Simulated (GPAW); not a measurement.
# MgTi (P-6m2) in GPAW: equation of state

Aim: energy against volume of MgTi in PBE, for its equilibrium volume and stiffness.

Program: GPAW 26.7.0. These are calculated values, not measurements. Logs are shortened: lines on timing, memory, paths and dates and some standing lists are left out, and cuts for length are marked. The log counts tension as positive stress, the text compression.

### 1 The crystal as given

The structure is hexagonal, space group P-6m2 (No. 187). Conventional cell: a = 2.894 Å, b = 2.894 Å, c = 5.259 Å, α = 90.00°, β = 90.00°, γ = 120.00°. Ti (site symmetry -6m2) has 6 Ti at 2.89 Å and 6 Mg at 3.12 Å as nearest neighbours. Mg (site symmetry -6m2) is surrounded by 6 Mg at 2.89 Å and 6 Ti at 3.12 Å.

The cell comes from a database or a generator and needn't be the stable form of this composition.

### 2 Equation of state, PBE

The input, run.py:

```python
from ase.eos import EquationOfState
from ase.io import Trajectory, read
from ase.units import GPa
from gpaw import GPAW, PW

atoms = read('MgTi.xyz')

traj = Trajectory('eos.traj', 'w')
volumes, energies = [], []
for x in [0.94, 0.96, 0.98, 1.0, 1.02, 1.04, 1.06]:
    a = atoms.copy()
    a.set_cell(atoms.cell * x**(1 / 3), scale_atoms=True)
    calc = GPAW(mode=PW(800),
                xc='PBE',
                kpts={'size': (11, 11, 5), 'gamma': True},
                occupations={'name': 'fermi-dirac', 'width': 0.05},
                nbands=22,
                convergence={'density': 1e-05, 'energy': 1e-05},
                maxiter=150,
                txt=f'eos-{x:.2f}.txt')
    a.calc = calc
    energies.append(a.get_potential_energy(force_consistent=True))
    volumes.append(a.get_volume())
    p = -a.get_stress()[:3].mean() / GPa
    calc.write(f'eos-{x:.2f}.gpw')
    traj.write(a)
    print(f'{x:.2f} {volumes[-1]:10.4f} A^3 {energies[-1]:14.6f} eV {p:9.3f} GPa', flush=True)

v0, e0, B = EquationOfState(volumes, energies, eos='birchmurnaghan').fit()
print(f'V0 = {v0:.4f} A^3, E0 = {e0:.6f} eV, B0 = {B / GPa:.2f} GPa')
```

The input, MgTi.xyz:

```xyz
2
Lattice="2.8943431265 0.0000000000 0.0000000000 -1.4471715632 2.5065746748 0.0000000000 0.0000000000 0.0000000000 5.2589210000" Properties=species:S:1:pos:R:3 pbc="T T T"
Ti     1.4471715634      0.8355248915      2.6294605000
Mg     0.0000000000      0.0000000000      0.0000000000
```

Potentials or basis: GPAW PAW data sets (gpaw-data 1.2.1), pw.

Launch:

```sh
> OMP_NUM_THREADS=1 python run.py
```

The program printed:

```text
__  _  _
 | _ |_)|_||  |
 |__||  | ||/\| - 26.7.0

Input parameters:
  mode=PW(ecut=800.0),
  convergence={'density': 1e-05, 'energy': 1e-05},
  kpts=MonkhorstPack(size=(11, 11, 5), gamma=True),
  maxiter=150,
  nbands=22,
  occupations=Occupations(name='fermi-dirac', width=0.05),
  xc=XC(name='PBE')

Diagonalizing LCAO Hamiltonian
Converting LCAO to pw mode

           Ti

       Mg

Atoms  # Å, Bohr magnetons
|   | symbol |        x |        y |        z |    initial magnetic moments |
|---|--------|----------|----------|----------|-----------------------------|
| 0 |     Ti | 1.417629 | 0.818469 | 2.575783 | ( 0.0000,  0.0000,  0.0000) |
| 1 |     Mg | 0.000000 | 0.000000 | 0.000000 | ( 0.0000,  0.0000,  0.0000) |

Unit cell  # Å
| periodic |         x |        y |        z |  lengths |     angles |
|----------|-----------|----------|----------|----------|------------|
|      yes |  2.835258 | 0.000000 | 0.000000 | 2.835258 |  90.000000 |
|      yes | -1.417629 | 2.455406 | 0.000000 | 2.835258 |  90.000000 |
|      yes |  0.000000 | 0.000000 | 5.151566 | 5.151566 | 120.000000 |

Number of symmetries: 12
Symmetry operations  # r_c * U_cc + t_c -> r_c
|    | kind |            matrix            |
|----|------|------------------------------|
|  0 |  σ   |  1, 1, 0,  0,-1, 0,  0, 0, 1 |
|  1 |  C2  |  1, 1, 0,  0,-1, 0,  0, 0,-1 |
|  2 |  E   |  1, 0, 0,  0, 1, 0,  0, 0, 1 |
|  3 |  σ   |  1, 0, 0,  0, 1, 0,  0, 0,-1 |
|  4 |  C3  |  0, 1, 0, -1,-1, 0,  0, 0, 1 |
|  5 |  S3  |  0, 1, 0, -1,-1, 0,  0, 0,-1 |
|  6 |  σ   |  0,-1, 0, -1, 0, 0,  0, 0, 1 |
|  7 |  C2  |  0,-1, 0, -1, 0, 0,  0, 0,-1 |
|  8 |  σ   | -1, 0, 0,  1, 1, 0,  0, 0, 1 |
|  9 |  C2  | -1, 0, 0,  1, 1, 0,  0, 0,-1 |
| 10 |  C3  | -1,-1, 0,  1, 0, 0,  0, 0, 1 |
| 11 |  S3  | -1,-1, 0,  1, 0, 0,  0, 0,-1 |

BZ-sampling:
  Number of BZ points: 605
  Number of IBZ points: 48

  Monkhorst-Pack size: [11, 11, 5]
  Monkhorst-Pack shift: [0, 0, 0]

K-points  # in reciprocal-cell coordinates
|     |                                coordinates |     weight |
|-----|--------------------------------------------|------------|
|   0 | (  0.00000000,   0.00000000,   0.00000000) | 0.00165289 |
|   1 | (  0.00000000,   0.00000000,   0.20000000) | 0.00330579 |
|   2 | (  0.00000000,   0.00000000,   0.40000000) | 0.00330579 |
|   3 | (  0.09090909,   0.00000000,   0.00000000) | 0.00991736 |
|   4 | (  0.09090909,   0.00000000,   0.20000000) | 0.01983471 |
|   5 | (  0.09090909,   0.00000000,   0.40000000) | 0.01983471 |
|   6 | (  0.18181818,  -0.09090909,   0.00000000) | 0.00991736 |
|   7 | (  0.18181818,  -0.09090909,   0.20000000) | 0.01983471 |
|   8 | (  0.18181818,  -0.09090909,   0.40000000) | 0.01983471 |
|   9 | (  0.18181818,   0.00000000,   0.00000000) | 0.00991736 |
| ... |                                            |            |
|  47 | (  0.45454545,   0.45454545,   0.40000000) | 0.01983471 |

Plane wave coefficients: 1883
Cutoff: 800.0 eV

Spin-components: 1 (collinear spins)
Bands:           22
Projectors:      11
Spin-degeneracy: 2
Datatype:        complex128

Parallelization:
  kpt:    1
  domain: 1
  band:   1

Density:
  Valence electrons: 22.0
  Components: 1
  Grid points: [20 20 35]
  Charge: 0.0  # |e|

Potential:
  Grid points: [20 20 35]

species:
  Ti:
    name:    Titanium
    Z:       22.0
    valence: 12
    core:    10
    charge:  0.0  # [|e|]
    compensation charges:
      type: gauss
      rc: 0.38  # [Å]
      lmax: 2
    cutoffs:
      filter: 2.23  # [Å]
      core: 1.02  # [Å]
    projectors
    | kind |    occ | energy [eV] | rcut [Å] |
    |------|--------|-------------|----------|
    |   3s |  2.000 |     -62.623 |    1.270 |
    |   4s |  2.000 |      -4.466 |    1.270 |
    |   3p |  6.000 |     -38.862 |    1.058 |
    |   4p |  0.000 |      -1.466 |    1.058 |
    |   3d |  2.000 |      -4.258 |    1.058 |
    |    d |        |      22.953 |    1.058 |

    Using partial waves for Ti as LCAO basis

  Mg:
    name:    Magnesium
    Z:       12.0
    valence: 10
    core:    2
    charge:  0.0  # [|e|]
    compensation charges:
      type: gauss
      rc: 0.33  # [Å]
      lmax: 2
    cutoffs:
      filter: 1.86  # [Å]
      core: 0.54  # [Å]
    projectors
    | kind |    occ | energy [eV] | rcut [Å] |
    |------|--------|-------------|----------|
    |   2s |  2.000 |     -79.840 |    1.090 |
    |   3s |  2.000 |      -4.705 |    1.090 |
    |   2p |  6.000 |     -46.613 |    1.085 |
    |   3p |  0.000 |      -1.330 |    1.085 |
    |    d |        |       0.000 |    1.037 |

    Using partial waves for Mg as LCAO basis

Reference energy: -28673.659170  # eV

eigensolver:
  PPCG
  Converge bands: occupied
  niter=2

density mixing:
  MSR1-Mixer
  Pratt-step length: 0.05
  Maximum mixing coefficient: 0.75
  Old densities: 10
  SVD Regularization: 0.005
  Good broyden scale: 1.0
  Trust region scale: 1.0
  Backstep threshold: 4.0
  History deletion threshold: 6.0
  Fourier metric: weight=20.0, sigma=0.015

occupation numbers:
  Fermi-Dirac:
    width: 0.0500  # eV

poisson solver:
  ecut: 6400.0  # eV

xc functional:
  name: PBE with 2 nearest neighbor stencil

convergence criteria:
- Maximum integral of absolute [dens]ity change: 1e-05 electrons / valence electron
- Maximum [total energy] change in last 3 cyles: 1e-05 eV / valence electron
- Maximum integral of absolute [eigenst]ate change: 4e-08 eV^2 / valence electron
maximum number of iterations: 150

SCF iterations
|iter     | |      energy | eigst |  dens |
|---------|-|-------------|-------|-------|
|iter:   1| |   -8.214383 | +0.19 |       |
|iter:   2| |   -8.113516 | -2.47 | -1.31 |
|iter:   3| |   -7.894866 | -1.80 | -1.37 |
|iter:   4| |   -7.867842 | -3.06 | -1.82 |
|iter:   5| |   -7.870209 | -3.96 | -2.19 |
|iter:   6| |   -7.870846 | -3.86 | -2.44 |
|iter:   7| |   -7.870869 | -6.13 | -3.60 |
|iter:   8| |   -7.870867c| -7.09 | -4.09 |
|iter:   9| |   -7.870868c| -7.63c| -4.86 |
|iter:  10| |   -7.870867c| -8.20c| -5.56c|

Converged in 10 steps
Energy contributions relative to reference atoms: (reference = -28673.659170)

Energy contributions:
  Kinetic:           7.776902
  Coulomb:          -4.716917
  Zero:             -0.030233
  External:          0.000000
  Xc:              -10.892068
  Entropy:          -0.017101
  Spinorbit:         0.000000
  ----------------------------
  Free energy:      -7.879418
  Extrapolated:     -7.870867

dipole moment: (0.450117, -4.977564, -7.423463)  # |e|*Ang

Fermi level: 6.448
Eigenvalues  # (at kpt = [0.000, 0.000, 0.000])
| band index |      eig [eV] | occ [0-2] |
|------------|---------------|-----------|
|          0 |       -68.800 |     2.000 |
|        ... |               |           |
|          3 |       -35.553 |     2.000 |
|          4 |       -35.532 |     2.000 |
|          5 |       -26.473 |     2.000 |
|          6 |       -26.006 |     2.000 |
|          7 |       -26.006 |     2.000 |
|          8 |        -0.509 |     2.000 |
|          9 |         4.088 |     2.000 |
|         10 |         5.061 |     2.000 |
|         11 |         7.684 |     0.000 |
|         12 |         7.684 |     0.000 |
|         13 |         9.283 |     0.000 |
|         14 |         9.283 |     0.000 |
|         15 |         9.581 |     0.000 |
|         16 |        21.278 |     0.000 |
|         17 |        21.486 |     0.000 |
|         18 |        21.486 |     0.000 |
|        ... |               |           |
|         21 |        24.463 |     0.000 |

No gap
No difference between direct/indirect transitions

Stress tensor  # eV/Ang^3
|         x |         y |         z |
|-----------|-----------|-----------|
| -0.034612 |  0.000000 |  0.000000 |
|  0.000000 | -0.034612 |  0.000000 |
|  0.000000 |  0.000000 | -0.025689 |

# Writing to eos-0.94.gpw (mode='')
```

Run time: 2.3 min. Hardware: 1 thread of AMD EPYC 7B13 (Zen 3), shared host; peak memory 0.28 GiB.

Results:

- Equilibrium volume: 19.21 Å³/atom
- Bulk modulus at fixed shape and positions: 67 GPa
- Pressure derivative of the bulk modulus: 3.7

Energy against volume, from the lowest point:
```
volume (Å³/atom)  energy (meV/atom)
          17.932              19.64
          18.313               9.24
          18.695               2.82
          19.076               0.00
          19.458               0.48
          19.839               3.94
          20.221              10.14
```

Caveat: the cell was scaled at fixed shape and fractional positions, which overstates the stiffness of a crystal with free parameters, most of all of layers and chains.
